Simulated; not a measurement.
# MgAl2C2: which structure is lowest, part 2 of 4

Aim: relax 2 candidate structures of MgAl2C2 by the same steps and rank them by energy.

DFT PBE, scalar-relativistic, plane waves, PAW.

### 4 Relaxing cell and atoms (candidate A)

A COD entry behind a cell of this session may itself be a prediction, so a difference from it is no test against experiment.

The input, input.yaml:

```yaml
crystal:
  lattice:
    - [-1.7654797172, 1.7654797172, 5.1907155296]
    - [1.7654797172, -1.7654797172, 5.1907155296]
    - [1.7654797172, 1.7654797172, -5.1907155296]
  atoms:
    - { symbol: Mg, position: [0.0, 0.0, 0.0] }
    - { symbol: Al, position: [0.25, 0.75, 0.5] }
    - { symbol: Al, position: [0.75, 0.25, 0.5] }
    - { symbol: C, position: [0.6547608656, 0.6547608656, 0.0] }
    - { symbol: C, position: [0.3452391344, 0.3452391344, 0.0] }
basis:
  ecutwfc: 420
kpoints:
  mp_grid: { grid: [14, 14, 14] }
hamiltonian:
  xc: pbe
scf:
  occupations: { method: gaussian, width: 0.1 }
output:
  forces: true
  stress: true
  eigenvalues: true
relax:
  adjacent_minimum: "off"
  f_tol: 0.01
  max_steps: 80
  cell: { stress_tol: 0.05 }
```

Started as:

```console
$ dft run input.yaml --threads 1 --pin off --max-ram 2560MiB --backend cpu --events-out ev --progress --plain --runs-dir out
```

Standard output:

```text
Warning: RAYON_NUM_THREADS=1 ignored (pool sized by the plan → 1); use --threads N
basis.fft_grid_basis auto: the FFT boxes are laid along the combinations [[1, 0, 1], [0, 1, 1], [0, 0, 1]] of the cell's own vectors, 3.531, 3.531 and 5.760 Å long. The dense box has 24×24×40 points. Along the cell's own vectors, as sized, it would have 40×40×40, 2.78 times as many. Of the 16 symmetry operations that the crystal satisfies within crystal.symmetry.tolerance (time reversal apart; of a slab, those that keep its plane) the dense box along the cell's own vectors carries 16, and the one as laid loses 12 of those. basis.fft_grid_basis: typed keeps the cell's own vectors: state it where this run's energies or levels are differenced outside the engine with another run's, or held beside a run that keeps those vectors.
Engine: dft, aarch64-unknown-linux-gnu
Pseudopotentials: kind: paw
Pseudopotential: Mg, paw, valence charge 10, recommended cutoff 420 eV (normal), Mg.paw
Pseudopotential: Al, paw, valence charge 3, recommended cutoff 420 eV (normal), Al.paw
Pseudopotential: C, paw, valence charge 4, recommended cutoff 420 eV (normal), C.paw
Functional definition: PBE
  parameter kappa = 0.804
  parameter beta = 0.06672455060314922
  exchange = pbe_x(kappa = kappa, mu = beta*pi^2/3)
  correlation = pbe_c(beta = beta)
Crystal: 5 atoms, lattice volume = 64.716 Å³
Basis set: ecut = 420 eV, 1289 PW (Γ), FFT grids on a1+a3, a2+a3, a3, exchange–correlation on 48×48×80 points (8 copies of the dense FFT grid, shifted against one another)
Bands: 17, of which v1, the nominal top of the filled ones, is band 12 counted from 1 (11 counted from 0)
Symmetry: 16 space group operations
Space group: I4/mmm (ITA 139), of the structure as read, at distance tolerance 4.0e-5 Å
k-points: 244 of 2744
Non-local potential: Mg, projectors of the file, l = 0: 3, l = 1: 2, l = 2: 1
Non-local potential: Al, projectors of the file, l = 0: 2, l = 1: 2, l = 2: 1
Non-local potential: C, projectors of the file, l = 0: 2, l = 1: 2, l = 2: 1
PAW form: soft (Blöchl's): semilocal exchange-correlation on the pseudo side does not see the compensation charge
PAW one-centre angular grid: Mg, 110 points (default); XC on 64 Gauss nodes
PAW one-centre angular grid: Al, 110 points (default); XC on 64 Gauss nodes
PAW one-centre angular grid: C, 110 points (default); XC on 64 Gauss nodes
Initial density: superposition of atomic densities (neutral atoms: chi_scale 0, normalization atom), corrected by the library's trained network
Initial wavefunctions: pseudopotential atomic-orbital guess
Functional: x = pbe(κ = 0.804, μ = 0.2195149727645171), c = pbe(β = 0.06672455060314922)
SCF iter   1: F=—  HF=-3498.527149 eV  |F-HF|=—  |Δ(HF+E_count)|=         —  Δρ=7.81e-3  dr2=5.67e-2  ethr=1.77e-3  ⟨swp⟩=5.4  Hψ=22812  notcnv=0
preconditioner: auto → Kerker (q_TF=auto, 2.313 Å⁻¹)  [metal: Δε(μ)=0.039 eV  Ē_g=9.343 eV  σ=0.100 eV  W_gap=0.21  n_scr=10 (ndim 8)  ℏωp=18.5 eV  f_vac=0.000  D(μ)=0.35/eV (n_scr^D=0)]
SCF iter   2: F=—  HF=-3498.516622 eV  |F-HF|=—  |Δ(HF+E_count)|=   1.05e-2  Δρ=3.35e-3  dr2=1.28e-2  ethr=2.36e-4  ⟨swp⟩=1.0  Hψ=6101  notcnv=0
SCF iter   3: F=—  HF=-3498.514600 eV  |F-HF|=—  |Δ(HF+E_count)|=   2.02e-3  Δρ=1.41e-3  dr2=3.19e-3  ethr=5.35e-5  ⟨swp⟩=1.0  Hψ=3922  notcnv=0
SCF iter   4: F=—  HF=-3498.513956 eV  |F-HF|=—  |Δ(HF+E_count)|=   6.44e-4  Δρ=3.19e-4  dr2=1.18e-4  ethr=1.33e-5  ⟨swp⟩=2.5  Hψ=5161  notcnv=0
SCF iter   5: F=—  HF=-3498.513933 eV  |F-HF|=—  |Δ(HF+E_count)|=   2.30e-5  Δρ=1.21e-4  dr2=1.09e-5  ethr=4.90e-7  ⟨swp⟩=2.2  Hψ=6825  notcnv=0
SCF iter   6: F=—  HF=-3498.513799 eV  |F-HF|=—  |Δ(HF+E_count)|=   1.34e-4  Δρ=3.02e-5  dr2=4.79e-7  ethr=4.52e-8  ⟨swp⟩=2.0  Hψ=6849  notcnv=0  defer=4
SCF iter   7: F=-3498.513799 eV  HF=-3498.513799 eV  |F-HF|=3.96e-9  |Δ(HF+E_count)|=   3.76e-8  Δρ=5.26e-6  dr2=1.40e-8  ethr=4.17e-10  ⟨swp⟩=8.4  Hψ=19507  notcnv=0
SCF 1 converged in 7 iterations: F = -3498.513799 eV  dr2 = 1.40e-8
relax step   1: F+E_penalty+E_count = -3498.51379863 eV  Δ(F+E_penalty+E_count) = +0.000e0 eV  max|allowed force component| = 5.488e-3 eV/Å  Δτ_max = 0.0000 Å  P = +0.064 GPa  Ω = 64.716 Å³  (7 SCF iters, dr2 threshold 1.00e-7 eV, accepted)
Crystal: 5 atoms, lattice volume = 64.793 Å³
Initial density: handed on by an earlier stage of this run
Initial wavefunctions: those handed on with the density
iter 1 solved again at ethr=4.95e-8 eV; its pass at ethr=3.10e-3 eV (dr2=1.19e-5 eV) is discarded
SCF iter   1: F=—  HF=-3498.513854 eV  |F-HF|=—  |Δ(HF+E_count)|=         —  Δρ=1.42e-4  dr2=1.27e-5  ethr=4.95e-8  ⟨swp⟩=2.0  Hψ=24803  notcnv=0
preconditioner: auto → Kerker (q_TF=auto, 2.312 Å⁻¹)  [metal: Δε(μ)=0.007 eV  Ē_g=9.280 eV  σ=0.100 eV  W_gap=0.04  n_scr=10 (ndim 8)  ℏωp=18.5 eV  f_vac=0.000  D(μ)=0.48/eV (n_scr^D=0)]
SCF iter   2: F=—  HF=-3498.513718 eV  |F-HF|=—  |Δ(HF+E_count)|=   1.35e-4  Δρ=5.70e-5  dr2=1.49e-6  ethr=4.95e-8  ⟨swp⟩=2.1  Hψ=5441  notcnv=0
SCF iter   3: F=—  HF=-3498.513718 eV  |F-HF|=—  |Δ(HF+E_count)|=   1.67e-7  Δρ=1.90e-5  dr2=2.03e-7  ethr=6.23e-9  ⟨swp⟩=2.5  Hψ=5480  notcnv=0
SCF iter   4: F=—  HF=-3498.513718 eV  |F-HF|=—  |Δ(HF+E_count)|=   3.19e-9  Δρ=3.64e-6  dr2=1.95e-8  ethr=8.44e-10  ⟨swp⟩=2.1  Hψ=5973  notcnv=0
SCF iter   5: F=-3498.513718 eV  HF=-3498.513718 eV  |F-HF|=5.62e-10  |Δ(HF+E_count)|=   2.98e-9  Δρ=8.41e-7  dr2=9.79e-10  ethr=5.87e-11  ⟨swp⟩=4.0  Hψ=12392  notcnv=0
SCF 2 converged in 5 iterations: F = -3498.513718 eV  dr2 = 9.79e-10
relax step   2: F+E_penalty+E_count = -3498.51371822 eV  Δ(F+E_penalty+E_count) = +8.041e-5 eV  max|allowed force component| = 2.122e-3 eV/Å  Δτ_max = 0.0014 Å  P = +0.003 GPa  Ω = 64.793 Å³  energy of the carried Pulay correction = -9.104e-5 eV  (5 SCF iters, dr2 threshold 1.41e-8 eV, accepted)
Crystal: 5 atoms, lattice volume = 64.776 Å³
iter 1 solved again at ethr=2.05e-9 eV; its pass at ethr=3.10e-3 eV (dr2=4.91e-7 eV) is discarded
SCF iter   1: F=—  HF=-3498.513879 eV  |F-HF|=—  |Δ(HF+E_count)|=         —  Δρ=3.26e-5  dr2=4.87e-7  ethr=2.05e-9  ⟨swp⟩=2.1  Hψ=24954  notcnv=0
preconditioner: auto → Kerker (q_TF=auto, 2.312 Å⁻¹)  [metal: Δε(μ)=0.007 eV  Ē_g=9.281 eV  σ=0.100 eV  W_gap=0.04  n_scr=10 (ndim 8)  ℏωp=18.5 eV  f_vac=0.000  D(μ)=0.48/eV (n_scr^D=0)]
SCF iter   2: F=—  HF=-3498.513746 eV  |F-HF|=—  |Δ(HF+E_count)|=   1.32e-4  Δρ=2.14e-5  dr2=2.31e-7  ethr=2.03e-9  ⟨swp⟩=2.0  Hψ=6104  notcnv=0
SCF iter   3: F=—  HF=-3498.513746 eV  |F-HF|=—  |Δ(HF+E_count)|=   1.57e-8  Δρ=4.60e-6  dr2=1.77e-8  ethr=9.62e-10  ⟨swp⟩=2.3  Hψ=6109  notcnv=0
SCF iter   4: F=-3498.513746 eV  HF=-3498.513746 eV  |F-HF|=3.33e-9  |Δ(HF+E_count)|=   1.65e-9  Δρ=2.56e-6  dr2=6.17e-9  ethr=3.42e-11  ⟨swp⟩=4.0  Hψ=12290  notcnv=0
SCF 3 converged in 4 iterations: F = -3498.513746 eV  dr2 = 6.17e-9
relax step   3: F+E_penalty+E_count = -3498.51374643 eV  Δ(F+E_penalty+E_count) = -2.821e-5 eV  max|allowed force component| = 6.837e-4 eV/Å  Δτ_max = 0.0003 Å  P = +0.001 GPa  Ω = 64.776 Å³  energy of the carried Pulay correction = -7.042e-5 eV  (4 SCF iters, dr2 threshold 8.21e-9 eV, accepted)
Initial wavefunctions: pseudopotential atomic-orbital guess (no wavefunctions were taken with the density)
iter 1 solved again at ethr=1.26e-7 eV; its pass at ethr=3.10e-3 eV (dr2=3.02e-5 eV) is discarded
SCF iter   1: F=—  HF=-3498.513961 eV  |F-HF|=—  |Δ(HF+E_count)|=         —  Δρ=7.63e-6  dr2=4.37e-8  ethr=1.26e-7  ⟨swp⟩=3.1  Hψ=33248  notcnv=0
preconditioner: auto → Kerker (q_TF=auto, 2.312 Å⁻¹)  [metal: Δε(μ)=0.006 eV  Ē_g=9.281 eV  σ=0.100 eV  W_gap=0.04  n_scr=10 (ndim 8)  ℏωp=18.5 eV  f_vac=0.000  D(μ)=0.48/eV (n_scr^D=0)]
SCF iter   2: F=—  HF=-3498.513829 eV  |F-HF|=—  |Δ(HF+E_count)|=   1.32e-4  Δρ=2.34e-6  dr2=1.41e-9  ethr=1.82e-10  ⟨swp⟩=2.5  Hψ=7366  notcnv=0
SCF iter   3: F=—  HF=-3498.513829 eV  |F-HF|=—  |Δ(HF+E_count)|=  9.90e-10  Δρ=1.34e-6  dr2=6.57e-10  ethr=1.00e-12  ⟨swp⟩=6.8  Hψ=20250  notcnv=0
SCF iter   4: F=—  HF=-3498.513829 eV  |F-HF|=—  |Δ(HF+E_count)|=  4.06e-10  Δρ=2.16e-7  dr2=5.36e-11  ethr=2.74e-12  ⟨swp⟩=2.8  Hψ=6106  notcnv=0
SCF iter   5: F=-3498.513829 eV  HF=-3498.513829 eV  |F-HF|=9.09e-13  |Δ(HF+E_count)|=  5.91e-12  Δρ=1.29e-7  dr2=9.16e-12  ethr=1.00e-12  ⟨swp⟩=4.0  Hψ=11873  notcnv=0
SCF 4 converged in 5 iterations: F = -3498.513829 eV  dr2 = 9.16e-12
relax step   4: F+E_penalty+E_count = -3498.51382887 eV  Δ(F+E_penalty+E_count) = -8.244e-5 eV  max|allowed force component| = 6.457e-4 eV/Å  Δτ_max = 0.0000 Å  P = +0.003 GPa  Ω = 64.776 Å³  stress off target by 7.91e-3 GPa  SCF on the basis re-selected at this cell (its energy is not comparable with the rows above)  (5 SCF iters)
basis re-selected at this cell: Δ(F+E_penalty+E_count) = -8.244e-5 eV, ΔP = +0.002 GPa vs the last step (what re-selecting the basis moved, of the pressure what is left beyond the Pulay correction that the steps carried, after the strain that the cell walked since its last selection, with what the two solves' SCF thresholds leave and, on support functions, any second-order correction that the steps lacked; it is no measure of the basis error at this ecutwfc). This SCF's stress stands 7.91e-3 GPa from its target on what of the cell is left free (relax.cell.stress_tol is 5.00e-2 GPa) and its largest allowed force component is 6.46e-4 eV/Å (relax.f_tol is 1.00e-2 eV/Å): within both
SCF converged after 5 iterations
Free energy (F): -3498.513829 eV
Harris-Foulkes:  -3498.513829 eV  (|F-HF|=9.09e-13)
Internal energy: -3498.511417 eV  (E = F + TS)
E sigma→0 (E₀):  -3498.512623 eV
Entropy (-TS):   -0.002412 eV (-0.482 meV/atom)
Fermi energy:    7.929506 eV
--- Per-component energies (eV) ---
  E_band       = -316.295306
  E_kinetic    = 303.511026
  E_local      = -1811.409343  (includes V_loc(G=0)·N_el)
  E_nonlocal   = 168.876434
  E_hartree    = 645.018368
  E_xc         = -206.545458
  E_vxc        = -216.950853  (∫ρ·V_xc dr)
  E_paw        = -1426.412118  (= ΣΔE_a)
  E_vpaw       = -50.359313  (= ΣTr[D̂ρ^β])
  E_aug_tail   = 0.000004  (compensation charges beyond the density's cutoff)
  E_ewald      = -1171.550330
  E_smearing   = -0.002412  (= −TS)
  E_closure    = -0.000000  (closes the sum)
  Σ components = -3498.513829   (vs F -3498.513829, Δ=0.00e0)
--- Forces (eV/Å), atoms counted from 1 ---
  atom   1  Mg     0.00000000     0.00000000     0.00000000
  atom   2  Al     0.00000000     0.00000000     0.00000000
  atom   3  Al     0.00000000     0.00000000     0.00000000
  atom   4  C      0.00000000     0.00000000     0.00064568
  atom   5  C      0.00000000    -0.00000000    -0.00064568
  max |Σ_I F_I| component: 4.51e-17 eV/Å
--- Stress (GPa, compression-positive) ---
        0.007913       0.000000      -0.000000
        0.000000       0.007913      -0.000000
       -0.000000      -0.000000      -0.006510
  P = ⅓ Tr σ = 0.0031 GPa (0.031 kbar)
--- Band table (eV; the first three rows and the last of 244) ---
  k-point 0: bands = ["-69.5021", "-36.2736", "-36.2436", "-36.2436", "-5.9236", "-2.0145", "3.1571", "4.1534", "4.1534", "5.0804", "6.7723", "6.7723", "8.6163", "11.5261", "11.7887", "12.3975", "15.5797"]
  k-point 1: bands = ["-69.5021", "-36.2736", "-36.2438", "-36.2438", "-5.8252", "-2.0198", "3.2546", "3.6286", "3.9369", "5.8079", "6.1933", "6.5803", "9.1400", "11.7499", "11.9010", "12.4938", "14.4485"]
  k-point 2: bands = ["-69.5020", "-36.2735", "-36.2443", "-36.2443", "-5.5336", "-2.0507", "3.0912", "3.4093", "3.5340", "5.2135", "6.1111", "6.8989", "9.6431", "11.7058", "12.6673", "12.8896", "13.3771"]
  k-point 243: bands = ["-69.5021", "-36.2737", "-36.2436", "-36.2436", "-5.7404", "-2.6164", "3.4929", "4.0357", "4.0357", "6.0280", "7.0695", "7.0695", "10.2261", "10.5390", "10.6537", "11.5378", "14.4394"]
--- Relaxed structure (3 steps of the walk, 3 accepted, 1 SCFs on fresh bases) ---
  F+E_penalty+E_count = -3498.51382887 eV   max|allowed force component| = 6.457e-4 eV/Å   (the final SCF, on the basis selected at the relaxed cell)
  cell:  # Å, volume = 64.7758 Å³
    - [-1.7659882315630455, 1.7659882315630455, 5.192510534109012]
    - [1.7659882315630455, -1.7659882315630455, 5.192510534109012]
    - [1.7659882315630455, 1.7659882315630455, -5.192510534109012]
  atoms:
    - { symbol: Mg, position: [7.31056745849391e-21, 7.31056745849391e-21, 3.306735889995196e-35] }
    - { symbol: Al, position: [0.24999999999999997, 0.7500000000000001, 0.5000000000000001] }
    - { symbol: Al, position: [0.7500000000000001, 0.24999999999999997, 0.5000000000000001] }
    - { symbol: C, position: [0.6548647594621048, 0.6548647594621048, -1.7547040104919783e-35] }
    - { symbol: C, position: [0.3451352405378954, 0.3451352405378954, -2.112177247762556e-35] }
```

Wall time 66 s (1 thread of Arm Neoverse V1, shared host); peak memory 0.5 GiB.

Relaxation path:

```
step  energy from step 1 (eV/cell)  largest force component (eV/Å)  pressure (GPa)  volume (Å³)
   1                        0.0000                          0.0055            0.06        64.72
   2                        0.0001                          0.0021            0.00        64.79
   3                        0.0001                          0.0007            0.00        64.78
   4                        0.0000                          0.0006            0.00        64.78
```

Step 1 is the start. Step 4 repeats the geometry before it on a plane-wave basis chosen anew for that cell, so its energy need not be comparable with the rows above.

Lengths and angles in the start's conventional setting:

|  | before | after | change |
| --- | --- | --- | --- |
| a (Å) | 3.531 | 3.532 | 0.0 % |
| b (Å) | 3.531 | 3.532 | 0.0 % |
| c (Å) | 10.381 | 10.385 | 0.0 % |
| volume (Å³/atom) | 12.94 | 12.96 | +0.1 % |
| shortest distance (Å) | 2.023 | 2.024 | 0.0 % |
| space group (0.01 Å) | I4/mmm | I4/mmm | same |

Forces and stress were held to the start's 16 operations: a distortion of lower symmetry was not tested.

### 5 Candidate B: CaSi2Ni2 type (I4/mmm, No. 139)

It takes space group I4/mmm (No. 139, tetragonal). The conventional cell has a = 3.614 Å, b = 3.614 Å, c = 8.768 Å, α = 90.00°, β = 90.00°, γ = 90.00°. Mg (site symmetry 4/mmm) has 8 C at 2.79 Å and 8 Al at 2.84 Å as nearest neighbours. Al (site symmetry -4m2) is surrounded by 4 C at 2.10 Å. 

```cif
data_structure
_symmetry_space_group_name_H-M 'P 1'
_symmetry_Int_Tables_number 1
_cell_length_a 5.0744
_cell_length_b 5.0744
_cell_length_c 5.0744
_cell_angle_alpha 138.275
_cell_angle_beta 138.275
_cell_angle_gamma 60.482
_cell_volume 57.27
loop_
_atom_site_label
_atom_site_type_symbol
_atom_site_fract_x
_atom_site_fract_y
_atom_site_fract_z
_atom_site_occupancy
Mg1 Mg 0.00000 0.00000 0.00000 1
Al1 Al 0.25000 0.75000 0.50000 1
Al2 Al 0.75000 0.25000 0.50000 1
C1 C 0.37110 0.37110 0.00000 1
C2 C 0.62890 0.62890 0.00000 1
```

### 6 A first look at the start (candidate B)

The input, input.yaml:

```yaml
crystal:
  lattice:
    - [-1.8071183718, 1.8071183718, 4.3838597673]
    - [1.8071183718, -1.8071183718, 4.3838597673]
    - [1.8071183718, 1.8071183718, -4.3838597673]
  atoms:
    - { symbol: Mg, position: [0.0, 0.0, 0.0] }
    - { symbol: Al, position: [0.25, 0.75, 0.5] }
    - { symbol: Al, position: [0.75, 0.25, 0.5] }
    - { symbol: C, position: [0.3711, 0.3711, 0.0] }
    - { symbol: C, position: [0.6289, 0.6289, 0.0] }
basis:
  ecutwfc: 420
kpoints:
  mp_grid: { grid: [8, 8, 8] }
hamiltonian:
  xc: pbe
scf:
  occupations: { method: gaussian, width: 0.1 }
  lower_state_search: "off"
output:
  forces: true
  stress: true
  eigenvalues: true
```

Started as:

```console
$ dft run input.yaml --threads 1 --pin off --max-ram 2560MiB --backend cpu --events-out ev --progress --plain --runs-dir out
```

Standard output:

```text
[... 34 lines left out ...]
SCF 1 converged in 6 iterations: F = -3497.408848 eV  dr2 = 4.39e-8
SCF converged after 6 iterations
Free energy (F): -3497.408848 eV
Harris-Foulkes:  -3497.408848 eV  (|F-HF|=2.02e-8)
Internal energy: -3497.401488 eV  (E = F + TS)
E sigma→0 (E₀):  -3497.405168 eV
Entropy (-TS):   -0.007360 eV (-1.472 meV/atom)
Fermi energy:    10.076196 eV
--- Per-component energies (eV) ---
  E_band       = -274.651507
  E_kinetic    = 301.794397
  E_local      = -1734.293188  (includes V_loc(G=0)·N_el)
  E_nonlocal   = 169.068242
  E_hartree    = 627.123935
  E_xc         = -206.992559
  E_vxc        = -217.674125  (∫ρ·V_xc dr)
  E_paw        = -1424.874202  (= ΣΔE_a)
  E_vpaw       = -47.797440  (= ΣTr[D̂ρ^β])
  E_aug_tail   = 0.000006  (compensation charges beyond the density's cutoff)
  E_ewald      = -1229.228119
  E_smearing   = -0.007360  (= −TS)
  E_closure    = 0.000000  (closes the sum)
  Σ components = -3497.408848   (vs F -3497.408848, Δ=0.00e0)
--- Forces (eV/Å), atoms counted from 1 ---
  atom   1  Mg     0.00000000     0.00000000    -0.00000000
  atom   2  Al     0.00000000     0.00000000     0.00000000
  atom   3  Al    -0.00000000    -0.00000000     0.00000000
  atom   4  C     -0.00000000     0.00000000    -1.21341916
  atom   5  C     -0.00000000     0.00000000     1.21341916
  max |Σ_I F_I| component: 2.22e-16 eV/Å
--- Stress (GPa, compression-positive) ---
       -2.513003       0.000000       0.000000
        0.000000      -2.513003       0.000000
        0.000000       0.000000      12.990820
  P = ⅓ Tr σ = 2.6549 GPa (26.549 kbar)
--- Band table (eV; the first three rows and the last of 59) ---
  k-point 0: bands = ["-66.9107", "-33.6683", "-33.6665", "-33.6665", "-4.7155", "-0.1355", "3.8931", "5.7234", "5.7234", "7.3233", "7.3266", "7.3266", "9.5310", "12.5026", "12.5710", "14.4949", "16.8479"]
  k-point 1: bands = ["-66.9106", "-33.6682", "-33.6670", "-33.6670", "-4.4353", "-0.2028", "3.9760", "5.0560", "5.1209", "6.2696", "6.7500", "8.7054", "10.8172", "13.2968", "13.5832", "13.9932", "14.3282"]
  k-point 2: bands = ["-66.9105", "-33.6683", "-33.6682", "-33.6680", "-3.6396", "-0.4365", "3.7221", "4.0534", "4.9021", "5.3877", "5.7621", "10.2555", "10.3216", "14.1830", "14.3225", "14.5002", "14.8722"]
  k-point 58: bands = ["-66.9107", "-33.6685", "-33.6665", "-33.6665", "-3.8846", "-2.1779", "5.0712", "5.0712", "5.0929", "8.6268", "8.6268", "9.2927", "9.7326", "10.7562", "12.6284", "15.9579", "16.3578"]
```

Run time: 4.1 s. Hardware: 1 thread of Arm Neoverse V1, shared host; peak memory 0.35 GiB.

Read-out: pressure 2.7 GPa, largest force 1.21 eV/Å, gap on this mesh none (metal). Stress or forces are large, so a loose relaxation on a coarse mesh comes first.

(Continued in part 3 of 4.)
